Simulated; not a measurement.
# YMnO3 (P6_3/mmc): which magnetic order lies lowest, part 2 of 2

Which of a few magnetic orders of YMnO3 (P6_3/mmc) is lowest at one geometry?

DFT r²SCAN, scalar-relativistic, plane waves, PAW.

## 5. Seeking zero pressure in the chosen order

input.yaml

```yaml
crystal:
  lattice:
    - [3.5831549701, 0.0, 0.0]
    - [-1.7915774851, 3.1031032298, 0.0]
    - [0.0, 0.0, 11.2400942092]
  atoms:
    - { symbol: "Y", position: [0.0, 0.0, 0.0] }
    - { symbol: "Y", position: [0.0, 0.0, 0.5] }
    - { symbol: Mn, position: [0.3333333333, 0.6666666667, 0.25], spin: 3.56 }
    - { symbol: Mn, position: [0.6666666667, 0.3333333333, 0.75], spin: -3.56 }
    - { symbol: O, position: [0.0, 0.0, 0.25] }
    - { symbol: O, position: [0.0, 0.0, 0.75] }
    - { symbol: O, position: [0.3333333333, 0.6666666667, 0.0845934542] }
    - { symbol: O, position: [0.6666666667, 0.3333333333, 0.5845934542] }
    - { symbol: O, position: [0.3333333333, 0.6666666667, 0.4154065458] }
    - { symbol: O, position: [0.6666666667, 0.3333333333, 0.9154065458] }
basis:
  ecutwfc: 500
  ecutrho_ratio: 4
kpoints:
  mp_grid: { grid: [8, 8, 2] }
hamiltonian:
  xc: r2scan
scf:
  occupations: { method: gaussian, width: 0.05 }
output:
  forces: true
  stress: true
  eigenvalues: true
  populations: true
magnetization:
  spin_polarized: true
relax:
  f_tol: 0.01
  max_steps: 30
  cell: { stress_tol: 0.05 }
checkpoint:
  read: start.run
  write: ck
  compress: false
  write_wavefunctions: false
  write_every: 100000
```

start.run is the folder with the converged state of an earlier run on this cell.

Started as:

```
$ dft run input.yaml --threads 4 --pin off --max-ram 10240MiB --backend cpu --events-out ev --progress --plain --runs-dir out
```

Standard output:

```text
Warning: checkpoint.read: spin seed differs: saved 95dfd66c4c4b…, current 2cd337a1ba24…; the loaded state replaces the seed-built initial guess (but the starting_ns of a DFT+U solve that opens without the state's occupation matrices), so the run may converge into the producing seed's basin, or, where the symmetry group that follows from this deck's starting moments and starting_ns does not hold the saved magnetisation, lose that magnetisation at its first build. Where atoms have moved since the state was saved, this difference can also decide whether moments are moved with them. A self-consistent run of this deck without the state starts from its starting moments and, under a DFT+U term, its starting_ns
Warning: RAYON_NUM_THREADS=4 ignored (pool sized by the plan → 4); use --threads N
Engine: dft, aarch64-unknown-linux-gnu
Pseudopotentials: kind: paw
Pseudopotential: Y, paw, valence charge 11, recommended cutoff 500 eV (meta_gga), Y.paw
Pseudopotential: Mn, paw, valence charge 15, recommended cutoff 500 eV (meta_gga), Mn.paw
Pseudopotential: O, paw, valence charge 6, recommended cutoff 500 eV (meta_gga), O.paw
Functional definition: r2SCAN
  parameter k0 = 0.174
  parameter k1 = 0.065
  parameter a1 = 4.9479
  exchange = r2scan_x(k0 = k0, k1 = k1, a1 = a1)
  correlation = r2scan_c
Crystal: 10 atoms, lattice volume = 124.977 Å³
Basis set: ecut = 500 eV, 3257 PW (Γ), exchange–correlation on 108×108×360 points (64 copies of the dense FFT grid, shifted against one another)
Bands: 58, of which v1, the nominal top of the filled ones, is band 44 counted from 1 (43 counted from 0)
Symmetry: 12 space group operations
Space group: P-6m2 (ITA 187), of the structure as read, at distance tolerance 5.0e-5 Å
Magnetic group: BNS 194.267 (UNI 1497), of the structure as read, at distance tolerance 5.0e-5 Å
k-points: 20 of 128 (time reversal used)
Non-local potential: Y, projectors of the file, l = 0: 3, l = 1: 2, l = 2: 2, l = 3: 1
Non-local potential: Mn, projectors of the file, l = 0: 3, l = 1: 2, l = 2: 3, l = 3: 1
Non-local potential: O, projectors of the file, l = 0: 2, l = 1: 2, l = 2: 1
PAW form: soft (Blöchl's): semilocal exchange-correlation on the pseudo side does not see the compensation charge
PAW frozen core: Y, regenerated for the run's functional (the file was generated under x = pbe(κ = 0.804, μ = 0.2195149727645171), c = pbe(β = 0.06672455060314922))
PAW frozen core: Mn, regenerated for the run's functional (the file was generated under x = pbe(κ = 0.804, μ = 0.2195149727645171), c = pbe(β = 0.06672455060314922))
PAW frozen core: O, regenerated for the run's functional (the file was generated under x = pbe(κ = 0.804, μ = 0.2195149727645171), c = pbe(β = 0.06672455060314922))
PAW one-centre angular grid: Y, 590 points (default); XC on 160 Gauss nodes
PAW one-centre angular grid: Mn, 590 points (default); XC on 160 Gauss nodes
PAW one-centre angular grid: O, 302 points (default); XC on 160 Gauss nodes
Initial density: read from a saved state, or passed on in memory by an earlier SCF of this step, an earlier step, the calling program or the single point that the run made first
Stability of the state it starts from, as read at its close in the collinear treatment: not read, because the mixer in use, unlike msr1, does not test its closes by its own steps (another_mixer); its run was given moments
Starting moments: Σ|m| = 7.12 μB on 2 of 10 sites; this step starts from the density that it was given
Initial wavefunctions: pseudopotential atomic-orbital guess
Functional: x = r2scan, c = r2scan; τ floored in thin density (d = 2e-4 eV/Å³)
iter 1 solved again at ethr=2.93e-8 eV; its pass at ethr=3.10e-3 eV (dr2=2.58e-5 eV) is discarded
SCF iter   1: F=—  HF=-18953.467323 eV  |F-HF|=—  |Δ(HF+E_count)|=         —  Δρ=4.16e-6 (↑4.16e-6 ↓4.10e-6)  dr2=4.99e-8  dr2_τ=6.31e-10  dr2_m=3.33e-9  M=0.000 μB ∫|m|=8.243 μB  β_m=0.30  ethr=2.93e-8  ⟨swp⟩=4.0  Hψ=14917  notcnv=0
preconditioner: auto → Kerker (q_TF=auto, 2.573 Å⁻¹)  [metal: Δε(μ)=0.003 eV  Ē_g=14.234 eV  σ=0.050 eV  W_gap=0.03  n_scr=38 (ndim 8)  ℏωp=27.4 eV  f_vac=0.050  D(μ)=0.70/eV (n_scr^D=2)]
spin=Collinear: Kerker preconditioning applied to the charge; magnetization (m = ρ↑ − ρ↓) channel mixes plain (no charge-response kernel on spin).
SCF iter   2: F=-18953.467323 eV  HF=-18953.467323 eV  |F-HF|=1.55e-9  |Δ(HF+E_count)|=   4.20e-8  Δρ=3.37e-6 (↑3.37e-6 ↓3.35e-6)  dr2=3.62e-8  dr2_τ=4.15e-10  dr2_m=2.51e-9  M=-0.000 μB ∫|m|=8.243 μB  ethr=5.67e-11  ⟨swp⟩=7.3  Hψ=8359  notcnv=0
SCF 1 converged in 2 iterations: F = -18953.467323 eV  dr2 = 3.62e-8
relax step   1: F+E_penalty+E_count = -18953.46732273 eV  Δ(F+E_penalty+E_count) = +0.000e0 eV  max|allowed force component| = 8.634e-3 eV/Å  Δτ_max = 0.0000 Å  P = -0.027 GPa  Ω = 124.977 Å³  (2 SCF iters, dr2 threshold 1.00e-7 eV, accepted)
Initial density: handed on by an earlier stage of this run
Initial wavefunctions: pseudopotential atomic-orbital guess (no wavefunctions were taken with the density)
iter 1 solved again at ethr=2.94e-8 eV; its pass at ethr=3.10e-3 eV (dr2=2.58e-5 eV) is discarded
SCF iter   1: F=—  HF=-18953.467311 eV  |F-HF|=—  |Δ(HF+E_count)|=         —  Δρ=3.34e-6 (↑3.34e-6 ↓3.32e-6)  dr2=3.59e-8  dr2_τ=4.12e-10  dr2_m=2.42e-9  M=-0.000 μB ∫|m|=8.243 μB  β_m=0.30  ethr=2.94e-8  ⟨swp⟩=4.0  Hψ=14915  notcnv=0
spin=Collinear: Kerker preconditioning applied to the charge; magnetization (m = ρ↑ − ρ↓) channel mixes plain (no charge-response kernel on spin).
SCF iter   2: F=—  HF=-18953.467323 eV  |F-HF|=—  |Δ(HF+E_count)|=   1.19e-5  Δρ=2.65e-6 (↑2.65e-6 ↓2.64e-6)  dr2=2.48e-8  dr2_τ=2.67e-10  dr2_m=1.69e-9  M=-0.000 μB ∫|m|=8.243 μB  β_m=0.30  ethr=4.07e-11  ⟨swp⟩=2.1  Hψ=4087  notcnv=0  κ⁻¹=1.0e0(r=1)
SCF iter   3: F=—  HF=-18953.467323 eV  |F-HF|=—  |Δ(HF+E_count)|=   4.25e-9  Δρ=7.48e-7 (↑7.23e-7 ↓7.48e-7)  dr2=4.09e-9  dr2_τ=7.28e-11  dr2_m=1.21e-10  M=-0.000 μB ∫|m|=8.243 μB  β_m=0.37  ethr=2.82e-11  ⟨swp⟩=2.2  Hψ=3206  notcnv=0  κ⁻¹=1.8e-2(r=2)
SCF iter   4: F=—  HF=-18953.467323 eV  |F-HF|=—  |Δ(HF+E_count)|=  3.64e-10  Δρ=5.56e-7 (↑5.48e-7 ↓5.56e-7)  dr2=2.11e-9  dr2_τ=1.33e-11  dr2_m=4.95e-11  M=-0.000 μB ∫|m|=8.243 μB  β_m=0.56  ethr=4.65e-12  ⟨swp⟩=1.1  Hψ=2322  notcnv=0  κ⁻¹=1.1e-2(r=3)
SCF iter   5: F=—  HF=-18953.467323 eV  |F-HF|=—  |Δ(HF+E_count)|=  5.53e-10  Δρ=3.61e-7 (↑3.61e-7 ↓3.56e-7)  dr2=7.70e-10  dr2_τ=5.88e-12  dr2_m=5.99e-12  M=-0.000 μB ∫|m|=8.243 μB  β_m=0.65  ethr=2.40e-12  ⟨swp⟩=2.0  Hψ=3110  notcnv=0  κ⁻¹=4.5e-3(r=4)
SCF iter   6: F=—  HF=-18953.467323 eV  |F-HF|=—  |Δ(HF+E_count)|=  1.46e-11  Δρ=1.92e-7 (↑1.92e-7 ↓1.90e-7)  dr2=2.23e-10  dr2_τ=2.44e-12  dr2_m=1.39e-12  M=-0.000 μB ∫|m|=8.243 μB  β_m=0.30  ethr=1.00e-12  ⟨swp⟩=2.3  Hψ=3830  notcnv=0  κ⁻¹=2.1e-3(r=5)
SCF iter   7: F=-18953.467323 eV  HF=-18953.467323 eV  |F-HF|=5.09e-11  |Δ(HF+E_count)|=  1.38e-10  Δρ=1.42e-7 (↑1.40e-7 ↓1.42e-7)  dr2=5.21e-11  dr2_τ=1.13e-12  dr2_m=7.43e-12  M=-0.000 μB ∫|m|=8.243 μB  ethr=1.00e-12  ⟨swp⟩=4.2  Hψ=7175  notcnv=0
the search or the solves at the SCF's close seem to have found levels that the self-consistency loop had missed (the run counts 1). By its estimate they hold under 1e-12 electrons; where the run keeps them, the occupations were computed again with them
SCF 2 converged in 7 iterations: F = -18953.467323 eV  dr2 = 5.21e-11
relax step   2: F+E_penalty+E_count = -18953.46732274 eV  Δ(F+E_penalty+E_count) = -8.236e-9 eV  max|allowed force component| = 8.688e-3 eV/Å  Δτ_max = 0.0000 Å  P = -0.027 GPa  Ω = 124.977 Å³  stress off target by 3.02e-2 GPa  SCF on the basis re-selected at this cell (its energy is not comparable with the rows above)  (7 SCF iters)
basis re-selected at this cell: Δ(F+E_penalty+E_count) = -8.236e-9 eV, ΔP = +0.000 GPa vs the last step (what re-selecting the basis moved, of the pressure what is left beyond the Pulay correction that the steps carried, after the strain that the cell walked since its last selection, with what the two solves' SCF thresholds leave and, on support functions, any second-order correction that the steps lacked; it is no measure of the basis error at this ecutwfc). This SCF's stress stands 3.02e-2 GPa from its target on what of the cell is left free (relax.cell.stress_tol is 5.00e-2 GPa) and its largest allowed force component is 8.69e-3 eV/Å (relax.f_tol is 1.00e-2 eV/Å): within both
SCF converged after 7 iterations
Stability not checked: this state was not tested for a lower state beside it, because the mixer in use, unlike msr1, does not test its closes by its own steps (another_mixer; see scf.mixing.algorithm and scf.lower_state_search)
Magnetization: -0.0000 μB (44.0000 up, 44.0000 down)
Absolute magnetization: 8.2573 μB (∫|ρ↑−ρ↓|, with the PAW one-centre terms)
Spin contamination: 4.0885 ħ² per cell (⟨S²⟩ above its minimum at these occupations)
Per-site moments (μB) at R_I (Å): [(-2.9840163107939377e-10, 0.9391747392027622), (-2.984019709317845e-10, 0.9391747392027622), (3.2338930806320816, 0.7669138775142713), (-3.2338931405515052, 0.7669138775142708), (0.05088836140217293, 0.8533533881954224), (-0.050888443995156525, 0.8533533881954224), (0.018510354973012986, 0.7669138775142713), (-0.01851035257869688, 0.7669138775142711), (0.018510354973012982, 0.7669138775142713), (-0.018510352578697268, 0.7669138775142708)]
Free energy (F): -18953.467323 eV
Harris-Foulkes:  -18953.467323 eV  (|F-HF|=5.09e-11)
Internal energy: -18953.466442 eV  (E = F + TS)
E sigma→0 (E₀):  -18953.466882 eV
Entropy (-TS):   -0.000881 eV (-0.088 meV/atom)
Fermi energy:    10.702892 eV
--- Per-component energies (eV) ---
  E_band       = -846.107137
  E_kinetic    = 2269.476292
  E_local      = -7760.577202  (includes V_loc(G=0)·N_el)
  E_nonlocal   = 877.014111
  E_hartree    = 3017.571604
  E_xc         = -998.881059
  E_vxc        = -1404.677349  (∫ρ·V_xc dr)
  E_paw        = -9265.525092  (= ΣΔE_a)
  E_vpaw       = -949.424097  (= ΣTr[D̂ρ^β])
  E_aug_tail   = 0.006056  (compensation charges beyond the density's cutoff)
  E_vtau       = 86.931774  (kinetic-family band-sum trace: ∫τ·v_τ [+ j·A + Jᵃ·Aᵃ] dr)
  E_ewald      = -7091.485513
  E_core_change = -1.065639  (= ΣΔE_core)
  E_smearing   = -0.000881  (= −TS)
  E_closure    = -0.000000  (closes the sum)
  Σ components = -18953.467323   (vs F -18953.467323, Δ=0.00e0)
--- Forces (eV/Å), atoms counted from 1 ---
  atom   1  Y     -0.00000000    -0.00000000    -0.00000070
  atom   2  Y     -0.00000000     0.00000000     0.00000070
  atom   3  Mn     0.00000000     0.00000000     0.00000000
  atom   4  Mn     0.00000000    -0.00000000    -0.00000000
  atom   5  O      0.00000000    -0.00000000    -0.00000000
  atom   6  O     -0.00000000     0.00000000     0.00000000
  atom   7  O     -0.00000000     0.00000000     0.00868819
  atom   8  O      0.00000000     0.00000000     0.00868795
  atom   9  O     -0.00000000    -0.00000000    -0.00868819
  atom  10  O      0.00000000     0.00000000    -0.00868795
  max |Σ_I F_I| component: 3.01e-17 eV/Å
--- Stress (GPa, compression-positive) ---
       -0.030152      -0.000000      -0.000000
        0.000000      -0.030152      -0.000000
       -0.000000      -0.000000      -0.020357
  P = ⅓ Tr σ = -0.0269 GPa (-0.269 kbar)
--- Band table (eV; the first three rows and the last of 40) ---
  k-point 0 ↑: bands = ["-74.7671", "-69.4065", "-42.2516", "-42.2516", "-42.1592", "-37.4865", "-36.5831", "-36.5831", "-32.3846", "-32.3842", "-12.4104", "-12.3126", "-11.5333", "-11.5333", "-11.5333", "-11.5333", "-9.5254", "-9.0335", "-8.6342", "-8.3856", "-7.8755", "-7.7013", "4.0708", "4.8152", "4.8152", "4.9074", "5.0444", "5.0444", "5.4898", "5.5013", "5.5013", "6.1315", "6.2242", "6.2242", "6.6131", "6.6131", "7.6765", "7.7601", "7.7601", "8.4922", "8.6662", "8.6662", "10.1255", "10.7044", "10.7044", "12.4389", "13.1438", "13.1438", "14.6390", "14.6821", "14.6821", "15.3023", "15.3023", "15.4107", "15.4107", "16.5396", "16.8275", "16.9998"]
[... 3 lines left out ...]
--- Relaxed structure (1 steps of the walk, 1 accepted, 1 SCFs on fresh bases) ---
  F+E_penalty+E_count = -18953.46732274 eV   max|allowed force component| = 8.688e-3 eV/Å   (the final SCF, on the basis selected at the relaxed cell)
  cell:  # Å, volume = 124.9775 Å³
    - [3.583154970098227, 2.886741437608264e-11, 0.0]
    - [-1.7915774850741135, 3.1031032297871017, 0.0]
    - [0.0, 0.0, 11.2400942092]
  atoms:
    - { symbol: Y, position: [0.0, 0.0, 0.0] }
    - { symbol: Y, position: [0.0, 0.0, 0.5] }
    - { symbol: Mn, position: [0.3333333333333333, 0.6666666666666666, 0.25] }
    - { symbol: Mn, position: [0.6666666666666666, 0.3333333333333333, 0.7499999999999999] }
    - { symbol: O, position: [0.0, 0.0, 0.25] }
    - { symbol: O, position: [0.0, 0.0, 0.7499999999999999] }
    - { symbol: O, position: [0.3333333333333333, 0.6666666666666666, 0.0845934542] }
    - { symbol: O, position: [0.6666666666666666, 0.3333333333333333, 0.5845934542] }
    - { symbol: O, position: [0.3333333333333333, 0.6666666666666666, 0.41540654579999997] }
    - { symbol: O, position: [0.6666666666666666, 0.3333333333333333, 0.9154065457999999] }
--- Löwdin populations: 10 sites ---
  site symbol       q [e]    m [muB]
     0      Y      9.8144     0.0000
     1      Y      9.8144     0.0000
     2     Mn     13.5625     3.7962
     3     Mn     13.5625    -3.7962
     4      O      6.9256     0.1004
     5      O      6.9256    -0.1004
     6      O      6.7531     0.0241
     7      O      6.7531    -0.0241
     8      O      6.7531     0.0241
     9      O      6.7531    -0.0241
  spilling = 0.004350 (of n_electrons = 88.000000)
```

It took 33 s on 4 threads of Arm Neoverse V1, shared host; peak memory 0.88 GiB.

Step by step:

```csv
step,energy from step 1 (meV/atom),largest force component (eV/Å),pressure (GPa),volume (Å³/atom)
1,0.0,0.009,-0.03,12.498
2,0.0,0.009,-0.03,12.498
```

Step 1 is the start. Step 2 repeats the geometry before it on a plane-wave basis chosen anew for the final cell, which leaves the energy as it was. The run keeps the 12 symmetry operations that it found, so it can't reach a distortion that breaks them.

This gives: volume 12.498 Å³/atom, pressure -0.03 GPa, a metal on this mesh, moments in the atoms' spheres Mn 3.23, -3.23; O 0.05, -0.05 μB.

## 6. Summary of results

What follows sums up all 2 parts.

| quantity | value |
| --- | --- |
| orders tried | 3 |
| lowest | antiferromagnetic, in the cell as typed |
| largest moment there | 3.23 μB |
| next above it | ferromagnetic, 0.1 meV/atom |
| volume in the chosen order | 12.50 Å³/atom at -0.03 GPa |

What this shows: Of the orders that kept their pattern, the lowest is: antiferromagnetic, in the cell as typed. The next lies 0.1 meV/atom higher, too close to settle here. Under stress at this geometry, and so lower once relaxed: no spin polarisation (-7.9 GPa). Only these orders were tried, at zero temperature; the one found in experiment may not be among them.
